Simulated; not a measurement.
**GeH3O (doublet): correlated methods under varied settings at distance Ge1–O2 = 3.371 Å**

What do other methods and options give for GeH3O (doublet) at this geometry, and how long do they take?

Method: the settings change from run to run; program: unnamed code, Gaussian basis.

25 further runs of the same task are left out: 2 for a mislabelled method, 19 that didn't finish, 4 set aside as unsound or not needed.

## (1) The geometry

The geometry derives from a PBE0/def2-TZVP stationary point (not a proven minimum). One bond is set to the value named and the two fragments are kept rigid. No spin-orbit coupling is included. The filled d shell of Ge may be among the frozen orbitals whatever the setting's name suggests; the logs give the count.

5 atoms, charge 0, spin multiplicity 2.

Atoms are counted from 1 here; the program's logs count them from 0.

Bond lengths: Ge1–H3 1.557 Å, Ge1–H4 1.546 Å, O2–H5 0.960 Å. Angles: H3–Ge1–H4 111.8°.

## (2) CISD/def2-SVP

Contents of in.yaml:

```yaml
crystal:
  periodic: [false, false, false]
  atoms:
    - {symbol: Ge, position_ang: [-0.054576, -0.034702, 0.616760]}
    - {symbol: O, position_ang: [0.164100, 0.199044, -2.739009]}
    - {symbol: H, position_ang: [0.731971, -1.293024, 1.088492]}
    - {symbol: H, position_ang: [0.599973, 1.272353, 1.118809]}
    - {symbol: H, position_ang: [-0.003632, -0.637941, -3.178520]}
basis:
  gaussian: {orbitals: def2-SVP}
magnetization: {spin_polarized: false, initial_magnetization: 1}
correlation: {active_space: {ras: {orbitals: [6, 1, 39], electrons: 13, max_holes: 2, max_particles: 2}, fixed_orbitals: true}}
```

Started as:

```sh
$ dft run in.yaml --threads 1 --pin off --events-out ev --progress --plain --max-ram 2393MiB
```

Standard output:

```text
Functional definition: HF
  name "HF"
  cite "Fock, Z. Phys. 61, 126 (1930) doi:10.1007/BF01340294"
  parent pbe
  exchange = exact_x
  correlation = 0
600 factors; integrals over basis functions are off by at most 1.2e-3 eV
mean field evaluation 1: about -58536.9392 eV, gradient 4.8e1 eV
mean field evaluation 2: about -58536.9510 eV, gradient 4.8e1 eV
mean field evaluation 4: about -58540.7777 eV, gradient 2.6e1 eV
mean field evaluation 8: about -58543.8756 eV, gradient 1.3e1 eV
mean field evaluation 16: about -58546.0106 eV, gradient 7.5e-1 eV
mean field evaluation 32: about -58545.9853 eV, gradient 2.1e-1 eV
mean field evaluation 64: about -58546.0153 eV, gradient 3.0e-2 eV
mean field evaluation 96: about -58543.6551 eV, gradient 1.0e1 eV
mean field evaluation 128: about -58545.9956 eV, gradient 1.4e-1 eV
mean field -58546.01607696 eV, -2151.5264069131 hartree, gradient 2.2e-6 eV, S^2 0.750000; 7 other end points of the search recorded, 0 dependent functions left out
reference -58546.01607696 eV, -2151.5264069131 hartree; 22, 21 occupied and 39, 40 virtual orbitals, 600 factors
state -58552.93679981 eV, -2151.7807387870 hartree
Total energy: -58552.93679981 eV, -2151.7807387870 hartree
```

Wall time 12 s (1 thread of Arm Neoverse V1, shared host).

From the report: 142,786 determinants.

## (3) MP2 on UHF/cc-pVDZ

Changes to in.yaml since step 2:

```diff
@@ -9,4 +9,6 @@
 basis:
-  gaussian: {orbitals: def2-SVP}
-magnetization: {spin_polarized: false, initial_magnetization: 1}
-correlation: {active_space: {ras: {orbitals: [6, 1, 39], electrons: 13, max_holes: 2, max_particles: 2}, fixed_orbitals: true}}
+  gaussian: {orbitals: cc-pVDZ}
+magnetization: {spin_polarized: true, initial_magnetization: 1}
+hamiltonian: {pseudopotentials: {relativity: scalar}}
+correlation: {method: mp2, electrons: valence}
+scf: {lower_state_search: off}
```

The command is unchanged.

Standard output (excerpt; [...] marks lines left out):

```text
Functional definition: HF
  name "HF"
  cite "Fock, Z. Phys. 61, 126 (1930) doi:10.1007/BF01340294"
  parent pbe
[...]
589 factors; integrals over basis functions are off by at most 9.9e-4 eV
[...]
mean field -59021.52680783 eV, -2169.0011039598 hartree, gradient 3.0e-6 eV, S^2 1.197851; 0 other end points of the search recorded, 0 dependent functions left out
10 core orbitals not correlated: weight in the atoms' cores, before any rotation towards them, 1.000 or more for the frozen orbitals, at most 0.000 for the correlated occupied ones
reference -59021.52680783 eV, -2169.0011039598 hartree; 12, 11 occupied and 34, 35 virtual orbitals, 589 factors
second order -6.61511582 eV of doubles, -0.00000000 eV of singles
Total energy: -59028.14192364 eV, -2169.2442049822 hartree
Relativity: scalar
Checks for a lower state left out: stability, starts, cluster_reference, orbital_swaps, neighbouring_geometries, increment
```

Wall time 0.93 s (1 thread of Arm Neoverse V1, shared host).

From the report: ⟨S²⟩ of the determinant 1.198 (pure doublet: 0.75).

## (4) CASSCF(9,5)/cc-pVDZ

Changes to in.yaml since step 3:

```diff
@@ -10,5 +10,5 @@
   gaussian: {orbitals: cc-pVDZ}
-magnetization: {spin_polarized: true, initial_magnetization: 1}
-hamiltonian: {pseudopotentials: {relativity: scalar}}
-correlation: {method: mp2, electrons: valence}
+magnetization: {spin_polarized: false, initial_magnetization: 1}
+correlation: {active_space: {window: {electrons: 9, orbitals: 5}}}
 scf: {lower_state_search: off}
+output: {forces: true}
```

Same command.

Standard output (excerpt; [...] marks lines left out):

```text
Functional definition: HF
  name "HF"
  cite "Fock, Z. Phys. 61, 126 (1930) doi:10.1007/BF01340294"
  parent pbe
[...]
589 factors; integrals over basis functions are off by at most 9.9e-4 eV
[...]
mean field -58554.20170137 eV, -2151.8272230620 hartree, gradient 2.2e-6 eV, S^2 0.750000; 0 other end points of the search recorded, 0 dependent functions left out
reference -58554.20170137 eV, -2151.8272230620 hartree; 22, 21 occupied and 34, 35 virtual orbitals, 589 factors
state -58554.20170137 eV, -2151.8272230620 hartree
[...]
Total energy: -58554.20170137 eV, -2151.8272230620 hartree
Atom 0 at    -0.054576    -0.034702     0.616760 Å, force    -1.906859    -0.213218    -0.992928 eV/Å
Atom 1 at     0.164100     0.199044    -2.739009 Å, force     0.094948    -0.112980    -0.034725 eV/Å
Atom 2 at     0.731971    -1.293024     1.088492 Å, force     0.892303     0.248806     0.447922 eV/Å
Atom 3 at     0.599973     1.272353     1.118809 Å, force     0.944959    -0.041645     0.494836 eV/Å
Atom 4 at    -0.003632    -0.637941    -3.178520 Å, force    -0.025351     0.119037     0.084895 eV/Å
Dipole moment:     0.082749    -0.288381    -0.166440 e Å
Checks for a lower state left out: stability, starts, cluster_reference, orbital_swaps, neighbouring_geometries, increment
```

Wall time 1.1 s (1 thread of Arm Neoverse V1, shared host).

From the report: 5 determinants; active occupations 2.00, 2.00, 2.00, 2.00, 1.00. With so small a space the active step adds no correlation: the energy is the mean field's.

## (5) CASSCF(3,2)/6-31G

Changes to in.yaml since step 4:

```diff
@@ -9,6 +9,4 @@
 basis:
-  gaussian: {orbitals: cc-pVDZ}
+  gaussian: {orbitals: 6-31G}
 magnetization: {spin_polarized: false, initial_magnetization: 1}
-correlation: {active_space: {window: {electrons: 9, orbitals: 5}}}
-scf: {lower_state_search: off}
-output: {forces: true}
+correlation: {active_space: {window: {electrons: 3, orbitals: 2}}}
```

Launched as before.

Standard output:

```text
Functional definition: HF
  name "HF"
  cite "Fock, Z. Phys. 61, 126 (1930) doi:10.1007/BF01340294"
  parent pbe
  exchange = exact_x
  correlation = 0
422 factors; integrals over basis functions are off by at most 4.8e-4 eV
mean field evaluation 1: about -58535.9719 eV, gradient 4.7e1 eV
mean field evaluation 2: about -58535.9728 eV, gradient 4.7e1 eV
mean field evaluation 4: about -58539.7591 eV, gradient 2.6e1 eV
mean field evaluation 8: about -58542.6033 eV, gradient 1.2e1 eV
mean field evaluation 16: about -58544.7785 eV, gradient 5.7e-1 eV
mean field evaluation 32: about -58544.7806 eV, gradient 5.9e-1 eV
mean field evaluation 64: about -58544.7810 eV, gradient 6.9e-2 eV
mean field -58544.78246153 eV, -2151.4810723823 hartree, gradient 2.5e-6 eV, S^2 0.750000; 7 other end points of the search recorded, 0 dependent functions left out
reference -58544.78246153 eV, -2151.4810723823 hartree; 22, 21 occupied and 22, 23 virtual orbitals, 422 factors
state -58544.78246153 eV, -2151.4810723823 hartree
Total energy: -58544.78246153 eV, -2151.4810723823 hartree
```

Wall time 1.9 s (1 thread of Arm Neoverse V1, shared host).

From the report: 2 determinants; active occupations 2.00, 1.00. With so small a space the active step adds no correlation: the energy is the mean field's.

## (6) CCSD on UHF/6-31G

Changes to in.yaml since step 5:

```diff
@@ -10,3 +10,4 @@
   gaussian: {orbitals: 6-31G}
-magnetization: {spin_polarized: false, initial_magnetization: 1}
-correlation: {active_space: {window: {electrons: 3, orbitals: 2}}}
+magnetization: {spin_polarized: true, initial_magnetization: 1}
+correlation: {method: ccsd, electrons: outside_noble_gas}
+scf: {lower_state_search: full}
```

Same command.

Standard output (excerpt; [...] marks lines left out):

```text
Functional definition: HF
  name "HF"
  cite "Fock, Z. Phys. 61, 126 (1930) doi:10.1007/BF01340294"
  parent pbe
[...]
422 factors; integrals over basis functions are off by at most 4.8e-4 eV
[...]
mean field -58544.91120822 eV, -2151.4858037361 hartree, gradient 3.3e-6 eV, S^2 1.145398; 27 other end points of the search recorded, 0 dependent functions left out
determinant -58544.91120822 eV, -2151.4858037361 hartree, with singles and doubles -58549.21574876 eV, -2151.6439926829 hartree
determinant -58544.88044426 eV, -2151.4846731815 hartree, with singles and doubles -58549.18876799 eV, -2151.6430011581 hartree
determinant -58544.82315755 eV, -2151.4825679336 hartree, with singles and doubles -58549.09582468 eV, -2151.6395855545 hartree
determinant -58544.72086646 eV, -2151.4788088052 hartree, with singles and doubles -58549.14475468 eV, -2151.6413836988 hartree
[...]
determinant -58544.64463165 eV, -2151.4760072277 hartree, with singles and doubles -58548.81302789 eV, -2151.6291929640 hartree
determinant -58541.97332124 eV, -2151.3778383807 hartree, with singles and doubles -58549.07703352 eV, -2151.6388949920 hartree
determinant -58544.82029676 eV, -2151.4824628014 hartree, with singles and doubles -58549.25237501 eV, -2151.6453386731 hartree
determinant -58544.82029676 eV, -2151.4824628014 hartree, with singles and doubles -58549.25963599 eV, -2151.6456055090 hartree
15 core orbitals not correlated: weight in the atoms' cores, before any rotation towards them, 0.998 or more for the frozen orbitals, at most 0.001 for the correlated occupied ones
reference -58544.91120822 eV, -2151.4858037361 hartree; 7, 6 occupied and 22, 23 virtual orbitals, 422 factors
second order -3.53068124 eV of doubles, -0.00000000 eV of singles
cycle   1  -4.34266145 eV  change    5.5e-7 eV  update   7.5e-6
Total energy: -58549.25386967 eV, -2151.6453936008 hartree
```

It took 23 s on 1 thread of Arm Neoverse V1, shared host.

From the report: ⟨S²⟩ of the determinant 1.145 (pure doublet: 0.75); correlation -4.3427 eV; T1 0.063; largest double amplitude 0.10.

## (7) All runs side by side

Where basis and cores are those of an earlier UCCSDT(Q)/cc-pVDZ run (-58561.8993 eV), and the state is the same kind, the miss against it is given.

```csv
level,correlated,functions,energy (eV),from UCCSDT(Q) (meV),time
CISD/def2-SVP,outside noble gas,61,-58552.9368,,12 s
MP2 on UHF/cc-pVDZ (relativity set),valence,56,-59028.1419,,0.93 s
"CASSCF(9,5)/cc-pVDZ",,56,-58554.2017,7697.6,1.1 s
"CASSCF(3,2)/6-31G",,44,-58544.7825,,1.9 s
CCSD on UHF/6-31G,outside noble gas,44,-58549.2539,,23 s
```

## (8) Results

| quantity | value |
| --- | --- |
| runs | 5 |
| quickest | MP2 on UHF/cc-pVDZ (relativity set), 0.93 s |
| slowest | CCSD on UHF/6-31G, 23 s |

Total energies in different bases, with other cores or another treatment of relativity can't be set against each other. CCSD on UHF/6-31G took 25 times as long as MP2 on UHF/cc-pVDZ (relativity set); the jobs differ in more than the method. Hartree-Fock, CASSCF and CASCI lack dynamic correlation by design.
